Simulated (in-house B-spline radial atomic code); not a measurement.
**Fm⁴⁺: excited configurations**

Aim: the energies of several excited configurations of Fm⁴⁺ above a reference configuration, each from its own self-consistent run.

Program: in-house B-spline radial atomic code version 1. Level of theory: Dirac-Hartree-Fock, average of configuration, Fermi nucleus, basis-set limit. These are calculated values, not measurements, unless marked.

## 1. The atom as given

| Quantity | Value |
| --- | --- |
| element | fermium (Z = 100) |
| charge | +4 |
| electrons | 96 |
| configuration | [Rn] 5f10 |
| Hamiltonian | Dirac-Coulomb |
| nucleus | Fermi, rms radius 5.885 fm |

Outer shells as boxes (Hund's rule):

[Rn] 5f10
```
[Rn] core
5f [↑↓][↑↓][↑↓][↑ ][↑ ][↑ ][↑ ]
```

The boxes draw the filling by Hund's rule, which heavy ions in jj coupling don't follow; these runs average over all states of the configuration.

Settings of the run:

```ini
Z = 100
electrons = 96.0
configuration = [Rn] 5f10
hamiltonian = dirac
method = hf
spin_polarised = False
nucleus = fermi
rms_radius = 5.885171946257791
mass_number = 257
atomic_mass = 257.095105419
speed_of_light = 137.035999084
```

This reference run was done before. Its total energy is -34860.735811 hartree, and its levels are (the highest eight at most):

```
orbital  occupation  energy (eV)  <r> (bohr)
  5p3/2           4      -341.34      0.6658
  5d3/2           4      -215.04      0.7287
  5d5/2           6      -200.03      0.7556
  6s1/2           2      -117.22       1.242
  6p1/2           2      -88.425       1.349
  6p3/2           4      -70.061       1.567
  5f5/2     4.28571      -61.251       1.001
  5f7/2     5.71429      -59.013       1.026
```

## 2. Configuration [Xe] 4f13 5d10 5f10 6s2 6p6 10f1

Settings: those of step 1 with these lines changed.

```diff
@@ -2,3 +2,3 @@
 electrons = 96.0
-configuration = [Rn] 5f10
+configuration = [Xe] 4f13 5d10 5f10 6s2 6p6 10f1
 hamiltonian = dirac
```

Results of the run (chosen fields of its result record, rounded):

```text
{
  "status": "converged",
  "iterations": 11,
  "energy [hartree]": {"total": -34837.4777281, "kinetic": 44813.760271, "nuclear": -91670.4209071, "coulomb": 12555.6528677, "exact_exchange": -536.469959719},
  "breit [hartree]": {"gaunt": 57.23007, "retardation": -5.968227, "frequency_dependence": -1.508966},
  "qed [hartree]": {"self_energy": 49.23586, "uehling": -14.08601, "wichmann_kroll": 0.8181229},
  "recoil [hartree]": 0.04031937,
  "total_with_corrections [hartree]": -34751.7165568,
  "orbitals [hartree, bohr; first row names the columns]": [
    ["name", "occ", "eps", "<r>"],
    ["1s1/2", 2.0, -5259.8046, 0.012005],
    ["2s1/2", 2.0, -1025.3927, 0.049466],
    ["2p1/2", 2.0, -991.01551, 0.039568],
    ["2p3/2", 4.0, -775.99068, 0.050916],
    ["3s1/2", 2.0, -271.70916, 0.12929],
    ["3p1/2", 2.0, -255.96667, 0.1209],
    ["3p3/2", 4.0, -204.88603, 0.14109],
    ["3d3/2", 4.0, -180.59483, 0.12123],
    ["3d5/2", 6.0, -170.85041, 0.12704],
    ["4s1/2", 2.0, -76.667305, 0.27836],
    ["4p1/2", 2.0, -69.327424, 0.27539],
    ["4p3/2", 4.0, -55.205445, 0.31251],
    ["4d3/2", 4.0, -43.664766, 0.30616],
    ["4d5/2", 6.0, -41.135736, 0.31691],
    ["5s1/2", 2.0, -20.259844, 0.56648],
    ["5p1/2", 2.0, -17.13305, 0.58316],
    ["5p3/2", 4.0, -13.440061, 0.65889],
    ["4f5/2", 5.5714, -26.060621, 0.29872],
    ["4f7/2", 7.4286, -25.364067, 0.30379],
    ["5d3/2", 4.0, -8.7493644, 0.71746],
    ["5d5/2", 6.0, -8.1779394, 0.74339],
    ["5f5/2", 4.2857, -2.9571819, 0.9502],
    ["5f7/2", 5.7143, -2.8657445, 0.97146],
    ["6s1/2", 2.0, -4.9071889, 1.2148],
    ["6p1/2", 2.0, -3.8117065, 1.3115],
    ["6p3/2", 4.0, -3.0853512, 1.5113],
    ["10f5/2", 0.42857, -0.19125298, 18.446],
    ["10f7/2", 0.57143, -0.19084612, 18.491]
  ],
  "sum_r [bohr^k]": {"-1": 916.9999, "1": 63.5801, "2": 424.7163},
  "energy_minus_base [hartree]": 23.2580825,
  "energy_minus_base_with_corrections [hartree]": 23.2684076
}
```

It took 1.8 s on 1 thread, shared host.

energy_minus_base is the energy less that of the reference run.

## 3. Run with [Xe] 4f14 5d9 5f10 6s2 6p6 9g1

Settings: those of step 2 with these lines changed.

```diff
@@ -2,3 +2,3 @@
 electrons = 96.0
-configuration = [Xe] 4f13 5d10 5f10 6s2 6p6 10f1
+configuration = [Xe] 4f14 5d9 5f10 6s2 6p6 9g1
 hamiltonian = dirac
```

Result record:

```text
{
  "status": "converged",
  "iterations": 11,
  "energy [hartree]": {"total": -34853.5106897, "kinetic": 44826.0233003, "nuclear": -91749.0964886, "coulomb": 12608.1144654, "exact_exchange": -538.551966787},
  "breit [hartree]": {"gaunt": 57.2168, "retardation": -5.964425, "frequency_dependence": -1.507956},
  "qed [hartree]": {"self_energy": 49.22819, "uehling": -14.08465, "wichmann_kroll": 0.8180438},
  "recoil [hartree]": 0.04031508,
  "total_with_corrections [hartree]": -34767.7643758,
  "orbitals [hartree, bohr; first row names the columns]": [
    ["name", "occ", "eps", "<r>"],
    ["1s1/2", 2.0, -5258.9953, 0.012005],
    ["2s1/2", 2.0, -1024.499, 0.049463],
    ["2p1/2", 2.0, -990.14364, 0.039566],
    ["2p3/2", 4.0, -775.09119, 0.050912],
    ["3s1/2", 2.0, -270.70584, 0.12929],
    ["3p1/2", 2.0, -254.97182, 0.12091],
    ["3p3/2", 4.0, -203.8951, 0.14112],
    ["3d3/2", 4.0, -179.61232, 0.12126],
    ["3d5/2", 6.0, -169.86532, 0.12708],
    ["4s1/2", 2.0, -75.922099, 0.27898],
    ["4p1/2", 2.0, -68.585514, 0.2761],
    ["4p3/2", 4.0, -54.559918, 0.31353],
    ["4d3/2", 4.0, -43.023122, 0.30777],
    ["4d5/2", 6.0, -40.518512, 0.3187],
    ["5s1/2", 2.0, -20.018806, 0.56965],
    ["5p1/2", 2.0, -16.89216, 0.58685],
    ["5p3/2", 4.0, -13.261799, 0.66341],
    ["4f5/2", 6.0, -25.329537, 0.30149],
    ["4f7/2", 8.0, -24.642752, 0.30669],
    ["5d3/2", 3.6, -8.6435511, 0.72382],
    ["5d5/2", 5.4, -8.0874268, 0.74983],
    ["5f5/2", 4.2857, -2.9050412, 0.96676],
    ["5f7/2", 5.7143, -2.8173482, 0.98821],
    ["6s1/2", 2.0, -4.9035073, 1.2196],
    ["6p1/2", 2.0, -3.8122776, 1.3168],
    ["6p3/2", 4.0, -3.0895466, 1.5159],
    ["9g7/2", 0.44444, -0.15584128, 21.996],
    ["9g9/2", 0.55556, -0.15592415, 21.981]
  ],
  "sum_r [bohr^k]": {"-1": 917.7866, "1": 67.02335, "2": 588.1078},
  "energy_minus_base [hartree]": 7.22512092,
  "energy_minus_base_with_corrections [hartree]": 7.22058867
}
```

Run time: 4.1 s. Hardware: 1 thread, shared host.

Radial density 4πr²n(r) and radial functions P(r) = rR(r):

```
r (bohr)      4πr²n    5d5/2    5f7/2    9g9/2
 0.00235      90.64   0.0003   0.0000   0.0000
 0.00406      136.6   0.0012   0.0000   0.0000
 0.00701      163.3   0.0054   0.0001   0.0000
  0.0121      148.8   0.0225   0.0004   0.0000
  0.0210      151.8   0.0840   0.0030   0.0000
  0.0362      197.5   0.2495   0.0184   0.0000
  0.0626      161.2   0.5053   0.0898   0.0000
   0.108      195.5   0.3981   0.3048   0.0001
   0.187      126.9  -0.5108   0.5742   0.0008
   0.323      117.4  -0.4542   0.2440   0.0030
   0.559      50.97   1.1621  -0.7884   0.0086
   0.966      26.72   0.9567  -1.0414   0.0214
    1.67      7.121   0.1428  -0.4438   0.0621
    2.89     0.2142   0.0035  -0.0606   0.1471
    4.99  0.0009400   0.0000  -0.0012  -0.0300
    8.62  0.0006628   0.0000   0.0000   0.0262
    14.9    0.02932   0.0000   0.0000  -0.1716
    25.8    0.08733   0.0000   0.0000   0.2955
    44.5  2.565e-05   0.0000   0.0000   0.0050
    77.0  2.412e-14   0.0000   0.0000   0.0000
```

Clear maxima of the radial density (full grid of the record): 0.0070, 0.036, 0.11, 0.25, 6.6, 15, 26 bohr.

X-ray form factor of the spherical density:

```
sinθ/λ (1/Å)  f (electrons)
           0         96.000
         0.1         92.072
         0.2         84.679
         0.3         75.691
         0.4         67.311
         0.6         54.624
         0.8         45.872
           1         39.319
         1.4         29.868
         1.8         23.028
         2.5         15.884
           4         10.235
           6          5.881
```

## 4. Configuration [Xe] 4f13 5d10 5f10 6s2 6p6 10s1

Settings: those of step 3 with these lines changed.

```diff
@@ -2,3 +2,3 @@
 electrons = 96.0
-configuration = [Xe] 4f14 5d9 5f10 6s2 6p6 9g1
+configuration = [Xe] 4f13 5d10 5f10 6s2 6p6 10s1
 hamiltonian = dirac
```

Result record:

```text
{
  "status": "converged",
  "iterations": 11,
  "energy [hartree]": {"total": -34837.6311786, "kinetic": 44813.977152, "nuclear": -91674.7064035, "coulomb": 12559.5703628, "exact_exchange": -536.472289946},
  "breit [hartree]": {"gaunt": 57.23026, "retardation": -5.968248, "frequency_dependence": -1.508959},
  "qed [hartree]": {"self_energy": 49.23611, "uehling": -14.08608, "wichmann_kroll": 0.8181269},
  "recoil [hartree]": 0.04031953,
  "total_with_corrections [hartree]": -34751.8696556,
  "orbitals [hartree, bohr; first row names the columns]": [
    ["name", "occ", "eps", "<r>"],
    ["1s1/2", 2.0, -5259.7625, 0.012005],
    ["2s1/2", 2.0, -1025.3511, 0.049466],
    ["2p1/2", 2.0, -990.97383, 0.039568],
    ["2p3/2", 4.0, -775.9491, 0.050916],
    ["3s1/2", 2.0, -271.66796, 0.12929],
    ["3p1/2", 2.0, -255.92537, 0.1209],
    ["3p3/2", 4.0, -204.84475, 0.14109],
    ["3d3/2", 4.0, -180.55351, 0.12123],
    ["3d5/2", 6.0, -170.8091, 0.12704],
    ["4s1/2", 2.0, -76.626186, 0.27836],
    ["4p1/2", 2.0, -69.286187, 0.27539],
    ["4p3/2", 4.0, -55.164212, 0.31251],
    ["4d3/2", 4.0, -43.623507, 0.30616],
    ["4d5/2", 6.0, -41.094478, 0.31691],
    ["5s1/2", 2.0, -20.218868, 0.56647],
    ["5p1/2", 2.0, -17.091858, 0.58316],
    ["5p3/2", 4.0, -13.398878, 0.65889],
    ["4f5/2", 5.5714, -26.019343, 0.29872],
    ["4f7/2", 7.4286, -25.322787, 0.30379],
    ["5d3/2", 4.0, -8.7081256, 0.71747],
    ["5d5/2", 6.0, -8.1367061, 0.7434],
    ["5f5/2", 4.2857, -2.9160078, 0.95035],
    ["5f7/2", 5.7143, -2.8245769, 0.97163],
    ["6s1/2", 2.0, -4.8668801, 1.2147],
    ["6p1/2", 2.0, -3.7710947, 1.3117],
    ["6p3/2", 4.0, -3.0450192, 1.5116],
    ["10s1/2", 1.0, -0.34448057, 10.953]
  ],
  "sum_r [bohr^k]": {"-1": 917.0427, "1": 56.06505, "2": 174.6799},
  "energy_minus_base [hartree]": 23.104632,
  "energy_minus_base_with_corrections [hartree]": 23.1153089
}
```

Run time: 1.7 s. Hardware: 1 thread, shared host.

## 5. [Xe] 4f14 5d10 5f10 6s2 6p5 8f1

Settings: those of step 4 with these lines changed.

```diff
@@ -2,3 +2,3 @@
 electrons = 96.0
-configuration = [Xe] 4f13 5d10 5f10 6s2 6p6 10s1
+configuration = [Xe] 4f14 5d10 5f10 6s2 6p5 8f1
 hamiltonian = dirac
```

Result record:

```text
{
  "status": "converged",
  "iterations": 11,
  "energy [hartree]": {"total": -34858.3039848, "kinetic": 44829.4173306, "nuclear": -91788.7900392, "coulomb": 12640.7693316, "exact_exchange": -539.700607883},
  "breit [hartree]": {"gaunt": 57.21774, "retardation": -5.964789, "frequency_dependence": -1.507333},
  "qed [hartree]": {"self_energy": 49.22473, "uehling": -14.08386, "wichmann_kroll": 0.8179939},
  "recoil [hartree]": 0.04030381,
  "total_with_corrections [hartree]": -34772.5591944,
  "orbitals [hartree, bohr; first row names the columns]": [
    ["name", "occ", "eps", "<r>"],
    ["1s1/2", 2.0, -5258.5825, 0.012005],
    ["2s1/2", 2.0, -1024.0726, 0.049463],
    ["2p1/2", 2.0, -989.71719, 0.039566],
    ["2p3/2", 4.0, -774.66544, 0.050912],
    ["3s1/2", 2.0, -270.30381, 0.1293],
    ["3p1/2", 2.0, -254.56688, 0.12091],
    ["3p3/2", 4.0, -203.49489, 0.14113],
    ["3d3/2", 4.0, -179.20979, 0.12127],
    ["3d5/2", 6.0, -169.46403, 0.12708],
    ["4s1/2", 2.0, -75.540194, 0.27901],
    ["4p1/2", 2.0, -68.204202, 0.27613],
    ["4p3/2", 4.0, -54.181014, 0.3136],
    ["4d3/2", 4.0, -42.651028, 0.30753],
    ["4d5/2", 6.0, -40.147199, 0.31843],
    ["5s1/2", 2.0, -19.704785, 0.57102],
    ["5p1/2", 2.0, -16.59819, 0.58904],
    ["5p3/2", 4.0, -12.994656, 0.66662],
    ["4f5/2", 6.0, -24.951605, 0.30165],
    ["4f7/2", 8.0, -24.265115, 0.30685],
    ["5d3/2", 4.0, -8.3545252, 0.72786],
    ["5d5/2", 6.0, -7.8046838, 0.75471],
    ["5f5/2", 4.2857, -2.6922432, 0.98715],
    ["5f7/2", 5.7143, -2.6104557, 1.0101],
    ["6s1/2", 2.0, -4.6884669, 1.2299],
    ["6p1/2", 1.6667, -3.6517997, 1.3322],
    ["6p3/2", 3.3333, -2.9608043, 1.5353],
    ["8f5/2", 0.42857, -0.33604987, 10.011],
    ["8f7/2", 0.57143, -0.33505296, 10.048]
  ],
  "sum_r [bohr^k]": {"-1": 918.1835, "1": 54.74681, "2": 154.3231},
  "energy_minus_base [hartree]": 2.43182581,
  "energy_minus_base_with_corrections [hartree]": 2.42577001
}
```

It took 1.8 s on 1 thread, shared host.

## 6. Run with [Xe] 4f14 5d9 5f10 6s2 6p6 7s1

Settings: those of step 5 with these lines changed.

```diff
@@ -2,3 +2,3 @@
 electrons = 96.0
-configuration = [Xe] 4f14 5d10 5f10 6s2 6p5 8f1
+configuration = [Xe] 4f14 5d9 5f10 6s2 6p6 7s1
 hamiltonian = dirac
```

Result record:

```text
{
  "status": "converged",
  "iterations": 10,
  "energy [hartree]": {"total": -34854.7937308, "kinetic": 44827.8517737, "nuclear": -91782.9104865, "coulomb": 12638.8733962, "exact_exchange": -538.608414182},
  "breit [hartree]": {"gaunt": 57.21808, "retardation": -5.964545, "frequency_dependence": -1.507844},
  "qed [hartree]": {"self_energy": 49.23039, "uehling": -14.08534, "wichmann_kroll": 0.8180807},
  "recoil [hartree]": 0.04031517,
  "total_with_corrections [hartree]": -34769.044592,
  "orbitals [hartree, bohr; first row names the columns]": [
    ["name", "occ", "eps", "<r>"],
    ["1s1/2", 2.0, -5258.6646, 0.012005],
    ["2s1/2", 2.0, -1024.1718, 0.049463],
    ["2p1/2", 2.0, -989.81525, 0.039566],
    ["2p3/2", 4.0, -774.76333, 0.050912],
    ["3s1/2", 2.0, -270.38065, 0.12929],
    ["3p1/2", 2.0, -254.64571, 0.12091],
    ["3p3/2", 4.0, -203.56909, 0.14112],
    ["3d3/2", 4.0, -179.28609, 0.12126],
    ["3d5/2", 6.0, -169.53913, 0.12708],
    ["4s1/2", 2.0, -75.598019, 0.27898],
    ["4p1/2", 2.0, -68.260359, 0.2761],
    ["4p3/2", 4.0, -54.23486, 0.31354],
    ["4d3/2", 4.0, -42.69797, 0.30778],
    ["4d5/2", 6.0, -40.193382, 0.3187],
    ["5s1/2", 2.0, -19.69739, 0.56961],
    ["5p1/2", 2.0, -16.568948, 0.5869],
    ["5p3/2", 4.0, -12.939054, 0.66354],
    ["4f5/2", 6.0, -25.004259, 0.30149],
    ["4f7/2", 8.0, -24.317456, 0.30669],
    ["5d3/2", 3.6, -8.3211201, 0.72399],
    ["5d5/2", 5.4, -7.7651512, 0.75002],
    ["5f5/2", 4.2857, -2.5849955, 0.96905],
    ["5f7/2", 5.7143, -2.4974524, 0.99087],
    ["6s1/2", 2.0, -4.5933614, 1.2202],
    ["6p1/2", 2.0, -3.499872, 1.3214],
    ["6p3/2", 4.0, -2.783847, 1.529],
    ["7s1/2", 1.0, -1.4420072, 2.7224]
  ],
  "sum_r [bohr^k]": {"-1": 918.1247, "1": 47.8486, "2": 50.07644},
  "energy_minus_base [hartree]": 5.94207988,
  "energy_minus_base_with_corrections [hartree]": 5.94037248
}
```

Run time: 1.6 s. Hardware: 1 thread, shared host.

## 7. Run with [Xe] 4f13 5d10 5f10 6s2 6p6 8d1

Settings: those of step 6 with these lines changed.

```diff
@@ -2,3 +2,3 @@
 electrons = 96.0
-configuration = [Xe] 4f14 5d9 5f10 6s2 6p6 7s1
+configuration = [Xe] 4f13 5d10 5f10 6s2 6p6 8d1
 hamiltonian = dirac
```

Result record:

```text
{
  "status": "converged",
  "iterations": 11,
  "energy [hartree]": {"total": -34837.776855, "kinetic": 44814.0531854, "nuclear": -91680.2281843, "coulomb": 12564.8791043, "exact_exchange": -536.480960514},
  "breit [hartree]": {"gaunt": 57.2302, "retardation": -5.968251, "frequency_dependence": -1.508962},
  "qed [hartree]": {"self_energy": 49.23583, "uehling": -14.086, "wichmann_kroll": 0.8181223},
  "recoil [hartree]": 0.0403199,
  "total_with_corrections [hartree]": -34752.0155994,
  "orbitals [hartree, bohr; first row names the columns]": [
    ["name", "occ", "eps", "<r>"],
    ["1s1/2", 2.0, -5259.7063, 0.012005],
    ["2s1/2", 2.0, -1025.2945, 0.049466],
    ["2p1/2", 2.0, -990.91731, 0.039568],
    ["2p3/2", 4.0, -775.89255, 0.050916],
    ["3s1/2", 2.0, -271.61159, 0.12929],
    ["3p1/2", 2.0, -255.86905, 0.1209],
    ["3p3/2", 4.0, -204.78849, 0.14109],
    ["3d3/2", 4.0, -180.49722, 0.12123],
    ["3d5/2", 6.0, -170.75283, 0.12704],
    ["4s1/2", 2.0, -76.570005, 0.27836],
    ["4p1/2", 2.0, -69.230141, 0.27539],
    ["4p3/2", 4.0, -55.108179, 0.31251],
    ["4d3/2", 4.0, -43.567564, 0.30616],
    ["4d5/2", 6.0, -41.038542, 0.31691],
    ["5s1/2", 2.0, -20.162962, 0.56648],
    ["5p1/2", 2.0, -17.036221, 0.58316],
    ["5p3/2", 4.0, -13.343213, 0.65889],
    ["4f5/2", 5.5714, -25.963335, 0.29873],
    ["4f7/2", 7.4286, -25.266781, 0.30379],
    ["5d3/2", 4.0, -8.6525835, 0.71747],
    ["5d5/2", 6.0, -8.0811648, 0.7434],
    ["5f5/2", 4.2857, -2.860679, 0.95063],
    ["5f7/2", 5.7143, -2.7692688, 0.97195],
    ["6s1/2", 2.0, -4.8117929, 1.2151],
    ["6p1/2", 2.0, -3.7171098, 1.312],
    ["6p3/2", 4.0, -2.9916601, 1.5121],
    ["8d3/2", 0.4, -0.49478188, 7.1159],
    ["8d5/2", 0.6, -0.4871429, 7.2369]
  ],
  "sum_r [bohr^k]": {"-1": 917.0979, "1": 52.30686, "2": 99.07061},
  "energy_minus_base [hartree]": 22.9589556,
  "energy_minus_base_with_corrections [hartree]": 22.9693651
}
```

Run time: 1.8 s. Hardware: 1 thread, shared host.

## 8. The excitation energies

| net move | configuration | energy above the reference (eV) | with Breit, QED, recoil (eV) | largest <r> (bohr) |
| --- | --- | --- | --- | --- |
| 6p → 8f | [Xe] 4f14 5d10 5f10 6s2 6p5 8f1 | 66.173 | 66.009 | 10.0 |
| 5d → 7s | [Xe] 4f14 5d9 5f10 6s2 6p6 7s1 | 161.69 | 161.65 | 2.72 |
| 5d → 9g | [Xe] 4f14 5d9 5f10 6s2 6p6 9g1 | 196.61 | 196.48 | 22.0 |
| 4f → 8d | [Xe] 4f13 5d10 5f10 6s2 6p6 8d1 | 624.75 | 625.03 | 7.24 |
| 4f → 10s | [Xe] 4f13 5d10 5f10 6s2 6p6 10s1 | 628.71 | 629.00 | 11.0 |
| 4f → 10f | [Xe] 4f13 5d10 5f10 6s2 6p6 10f1 | 632.88 | 633.17 | 18.5 |

Quantum defects of the promoted electron, δ = n − ζ/√(−2ε) with ζ = 5 and ε its orbital energy in hartree:

| promotion | δ |
| --- | --- |
| 6p → 8f | 1.896 |
| 5d → 7s | 4.056 |
| 5d → 9g | 0.045 |
| 4f → 8d | 2.950 |
| 4f → 10s | 3.976 |
| 4f → 10f | 1.911 |

The energies run from 66.173 eV (6p → 8f) to 632.88 eV (4f → 10f). Koopmans' estimate of the ionisation threshold is 59.013 eV; 6 configurations exceed it by over 2 % and could autoionise. Of those tabulated, the defect is largest for 7s (4.06) and least for 9g (0.05): low angular momentum penetrates the core, high angular momentum stays outside it. Two partly filled shells share a symmetry and can mix in the average, which may lower the energy, for: 6p → 8f; 4f → 8d; 4f → 10s; 4f → 10f. These are averages over configurations, without correlation, not spectroscopic levels.
